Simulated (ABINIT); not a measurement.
# HfWC2 (R-3m) in ABINIT: relaxation of cell and atoms with PBEsol

Aim: the relaxation of cell and atoms of HfWC2 with PBEsol.

Program: ABINIT 10.8.3 (patched build). These are calculated values, not measurements. Logs are shortened: lines on timing, memory, paths and dates and some standing lists are left out, and cuts for length are marked. The log counts tension as positive stress, the text compression.

### 1 Starting point

Symmetry: R-3m, No. 166, trigonal system. Conventional cell: a = 3.176 Å, b = 3.176 Å, c = 15.639 Å, α = 90.00°, β = 90.00°, γ = 120.00°. Around W (site symmetry -3m) lie 6 C at 2.21 Å. Hf (site symmetry -3m) is surrounded by 6 C at 2.29 Å. C (site symmetry 3m) is surrounded by 3 W at 2.21 Å and 3 Hf at 2.29 Å.

The cell comes from a database or a generator and needn't be the stable form of this composition.

### 2 Relaxation of cell and atoms, PBEsol

File run.abi:

```
# Pseudopotentials
pp_dirpath "./"
pseudos "W.upf, Hf.upf, C.upf"

# Structure
acell 5.5261901338 5.5261901338 5.5261901338 Angstrom
rprim
     0.2873732155     0.1659150033     0.9433392002
    -0.2873732155     0.1659150033     0.9433392002
     0.0000000000    -0.3318300066     0.9433392002
ntypat 3
znucl 74 72 6
natom 4
typat 1 2 3 3
xred
     0.5000000000     0.5000000000     0.5000000000
     0.0000000000     0.0000000000     0.0000000000
     0.7542480000     0.7542480000     0.7542480000
     0.2457520000     0.2457520000     0.2457520000
chkprim 0
chksymtnons 0
tolsym 1.0e-6

# Plane-wave basis
ecut 41.0

# k points
kptopt 1
ngkpt 7 7 7
nshiftk 1
shiftk 0.0 0.0 0.0

# Exchange and correlation
ixc -116133

# Bands and occupations
nband 21
occopt 3
tsmear 0.05 eV

# SCF cycle
nstep 100
tolvrs 1.0e-10

# Output
iomode 3
prtwf 0
prtden 0
prteig 0
prtebands 0

# Relaxation
ionmov 2
ntime 60
tolmxf 0.0002
optcell 2
dilatmx 1.08
ecutsm 0.5
```

Potentials or basis: PseudoDojo NC SR PBEsol v0.4.1 standard.

Started as:

```bash
> mpirun --bind-to none -np 4 abinit run.abi > log 2>&1
```

run.abo:

```text
.Version 10.8.3 of ABINIT
 Symmetries : space group R-3 m (#166); Bravais hR (rhombohedral)
================================================================================
 Values of the parameters that define the memory need of the present run
     intxc =       0    ionmov =       2      iscf =       7    lmnmax =       8
     lnmax =       8     mgfft =      72  mpssoang =       4    mqgrid =    3001
     natom =       4  nloc_mem =       1    nspden =       1   nspinor =       1
    nsppol =       1      nsym =      12    n1xccc =    2501    ntypat =       3
    occopt =       3   xclevel =       2
       mpw =        4885          nfft =      373248          nkpt =          44
================================================================================
================================================================================

--------------------------------------------------------------------------------
------------- Echo of variables that govern the present computation ------------
--------------------------------------------------------------------------------
 -outvars: echo values of preprocessed input variables --------
            acell      1.0442985873E+01  1.0442985873E+01  1.0442985873E+01 Bohr
              amu      1.83850000E+02  1.78490000E+02  1.20110000E+01
          chkprim           0
      chksymtnons           0
          dilatmx      1.08000000E+00
             ecut      4.10000000E+01 Hartree
           ecutsm      5.00000000E-01 Hartree
           ionmov           2
              ixc     -116133
         kptrlatt        7    0    0      0    7    0      0    0    7
          kptrlen      4.20144820E+01
            natom           4
            nband          21
            ngfft          72      72      72
             nkpt          44
            nstep         100
             nsym          12
            ntime          60
           ntypat           3
           occopt           3
          optcell           2
           prtden           0
        prtebands           0
           prteig           0
            prtwf           0
            rprim      2.8737321550E-01  1.6591500330E-01  9.4333920020E-01
                      -2.8737321550E-01  1.6591500330E-01  9.4333920020E-01
                       0.0000000000E+00 -3.3183000660E-01  9.4333920020E-01
          spgroup         166
           tolmxf      2.00000000E-04
           tolsym      1.00000000E-06
           tolvrs      1.00000000E-10
           tsmear      1.83746611E-03 Hartree
            typat      1  2  3  3
           xangst     -5.8689699096E-17  3.1414108382E-17  7.8196076715E+00
                       0.0000000000E+00  0.0000000000E+00  0.0000000000E+00
                       2.9363001796E-16 -3.7577823251E-17  1.1795846894E+01
                      -2.9161732653E-17  7.6845458729E-17  3.8433684490E+00
            xcart     -1.1090745770E-16  5.9364061331E-17  1.4776916911E+01
                       0.0000000000E+00  0.0000000000E+00  0.0000000000E+00
[... 869 lines left out ...]
    2     -0.00000000000000    -0.00000000000000    -0.00000000000000
    3      0.00000000000000     0.00000000000000     0.00003388127710
    4      0.00000000000000    -0.00000000000000    -0.00003388127710
 frms,max,avg= 1.3831973E-05 3.3881277E-05   0.000E+00  0.000E+00  0.000E+00 h/b

 cartesian forces (eV/Angstrom) at end:
    1     -0.00000000000000    -0.00000000000000    -0.00000000000000
    2     -0.00000000000000    -0.00000000000000    -0.00000000000000
    3      0.00000000000000     0.00000000000000     0.00174224531826
    4      0.00000000000000    -0.00000000000000    -0.00174224531826
 frms,max,avg= 7.1126867E-04 1.7422453E-03   0.000E+00  0.000E+00  0.000E+00 e/A
 length scales= 10.329435120612 10.329435120612 10.329435120473 bohr
              =  5.466101663621  5.466101663621  5.466101663547 angstroms
 Fermi (or HOMO) energy (hartree) =   0.56996   Average Vxc (hartree)=  -0.50578
 Eigenvalues (hartree) for nkpt=  44  k points:
 kpt#   1, nband= 21, wtk=  0.00292, kpt=  0.0000  0.0000  0.0000 (reduced coord)
  -2.18778   -1.70109   -0.87156   -0.86878   -0.86878   -0.56069   -0.54099   -0.54099
   0.03302    0.20138    0.25931    0.36768    0.36768    0.51815    0.51815    0.52811
   0.56056    0.56056    0.56098    0.60786    0.60786
      occupation numbers for kpt#   1
   2.00000    2.00000    2.00000    2.00000    2.00000    2.00000    2.00000    2.00000
   2.00000    2.00000    2.00000    2.00000    2.00000    2.00000    2.00000    2.00000
   1.98806    1.98806    1.98504    0.00000    0.00000
 prteigrs : prtvol=0 or 1, do not print more k-points.

--- !EnergyTerms
iteration_state     : {dtset: 1, itime: 7, icycle: 1, }
comment             : Components of total free energy in Hartree
kinetic             :  4.30477947433060E+01
hartree             :  1.53233898915470E+01
xc                  : -3.49776257194706E+01
Ewald energy        : -1.14116777790504E+02
psp_core            :  4.79722080350389E+00
local_psp           : -7.31994387458799E+01
non_local_psp       :  1.48263460540712E+01
internal            : -1.44299090763426E+02
'-kT*entropy'       : -3.26672864675236E-04
total_energy        : -1.44299417436291E+02
total_energy_eV     : -3.92658718292896E+03
band_energy         : -1.00235725617588E+01
...

 rms coord change=  1.7186E-04   atom, delta coord (reduced):
     1        0.000000000000      0.000000000000      0.000000000000
     2       -0.000000000000     -0.000000000000      0.000000000000
     3        0.000243053671      0.000243053671      0.000243053671
     4       -0.000243053671     -0.000243053671     -0.000243053671

 Cartesian components of stress tensor (hartree/bohr^3)
  sigma(1 1)=  1.00280104E-06  sigma(3 2)=  0.00000000E+00
  sigma(2 2)=  1.00280623E-06  sigma(3 1)=  0.00000000E+00
  sigma(3 3)= -2.70410649E-07  sigma(2 1)=  0.00000000E+00

-Cartesian components of stress tensor (GPa)         [Pressure= -1.7017E-02 GPa]
- sigma(1 1)=  2.95034253E-02  sigma(3 2)=  0.00000000E+00
- sigma(2 2)=  2.95035778E-02  sigma(3 1)=  0.00000000E+00
- sigma(3 3)= -7.95575595E-03  sigma(2 1)=  0.00000000E+00

== END DATASET(S) ==============================================================
================================================================================

 -outvars: echo values of variables after computation  --------
            acell      1.0329435121E+01  1.0329435121E+01  1.0329435120E+01 Bohr
           etotal     -1.4429941744E+02
            fcart     -3.9700135966E-21 -0.0000000000E+00 -0.0000000000E+00
                      -3.9700135966E-21 -0.0000000000E+00 -0.0000000000E+00
                       4.1754686397E-21  1.3021969615E-20  3.3881277097E-05
                       3.7645585534E-21 -1.3021969615E-20 -3.3881277097E-05
            rprim      2.8823813557E-01  1.6641436514E-01  9.4298729381E-01
                      -2.8823813557E-01  1.6641436514E-01  9.4298729381E-01
                       0.0000000000E+00 -3.3282873028E-01  9.4298729382E-01
           strten      1.0028010433E-06  1.0028062275E-06 -2.7041064855E-07
                       0.0000000000E+00  0.0000000000E+00  0.0000000000E+00
           xangst      1.7491996211E-16 -3.1948111904E-16  7.7316966232E+00
                       2.0538058544E-21 -8.7067932977E-20  6.2212884243E-21
                       2.9950503791E-16 -6.4953253465E-16  1.1666991864E+01
                       6.8018277840E-17 -1.3073446304E-16  3.7964013826E+00
             xred      5.0000000000E-01  5.0000000000E-01  5.0000000000E-01
                      -1.4898754341E-20 -1.6202311991E-20  3.2308037206E-20
                       7.5449105367E-01  7.5449105367E-01  7.5449105367E-01
                       2.4550894633E-01  2.4550894633E-01  2.4550894633E-01
 Calculation completed.
```

Run time: 9 min. Hardware: 4 MPI ranks of Intel Xeon 6975P-C (Granite Rapids), shared host; peak memory 0.8 GiB.

Results:

* Free energy: -3926.5872 eV
* Relaxed volume: 11.08 Å³/atom
* Relaxed cell: a = 5.466 Å, b = 5.466 Å, c = 5.466 Å, α = 33.51°, β = 33.51°, γ = 33.51°
* Space group after relaxing (to 0.05 Å): R-3m (No. 166)
* Energy gained by relaxing: 8.3 meV/atom
* Ionic steps: 7
* Pressure after relaxing: 0.0 GPa
* Band gap on the k mesh: none (metal or under the smearing width)
* Valence electrons inside the program's atomic spheres: W 10.14; Hf 8.49; C 4.04

The path:
| step | energy change (eV) | largest force (eV/Å) | pressure (GPa) | volume (Å³) |
| --- | --- | --- | --- | --- |
| 1 | 0.0000 | 0.1173 | -8.33 | 45.54 |
| 2 | -0.0329 | 0.0583 | -0.55 | 44.39 |
| 3 | -0.0332 | 0.0426 | 0.05 | 44.31 |
| 4 | -0.0333 | 0.0283 | 0.13 | 44.30 |
| 5 | -0.0333 | 0.0107 | 0.06 | 44.31 |
| 6 | -0.0333 | 0.0060 | 0.01 | 44.32 |
| 7 | -0.0333 | 0.0017 | -0.02 | 44.32 |

Final structure:
```
W Hf C
1.0
     1.57554    0.90964    5.15446
    -1.57554    0.90964    5.15446
     0.00000   -1.81928    5.15446
W Hf C
1 1 2
Direct
  0.50000 0.50000 0.50000
  0.00000 0.00000 0.00000
  0.75449 0.75449 0.75449
  0.24551 0.24551 0.24551
```

Levels at points of the mesh, in eV from the Fermi level:
```csv
k point,band 13,band 14,band 15,band 16,band 17,band 18,band 19,band 20,band 21
"(0.00, 0.00, 0.00)",-5.50,-1.41,-1.41,-1.14,-0.26,-0.26,-0.24,1.03,1.03
```

The run has no spin-orbit coupling, so splittings on Hf, W are missing.

### 3 For comparison

An earlier run on the cell as given: functional PBEsol; potentials or basis PseudoDojo NC SR PBEsol v0.4.1 standard; cutoff 1116 eV; k mesh 10 × 10 × 10; occupations fermi-dirac, width 0.05 eV; no spin polarisation.

* Pressure: -8.3 GPa
* Largest force: 0.043 eV/Å
* Band gap on the k mesh: none (metal or under the smearing width)
* Valence electrons inside the program's atomic spheres: W 10.11; Hf 8.46; C 3.99
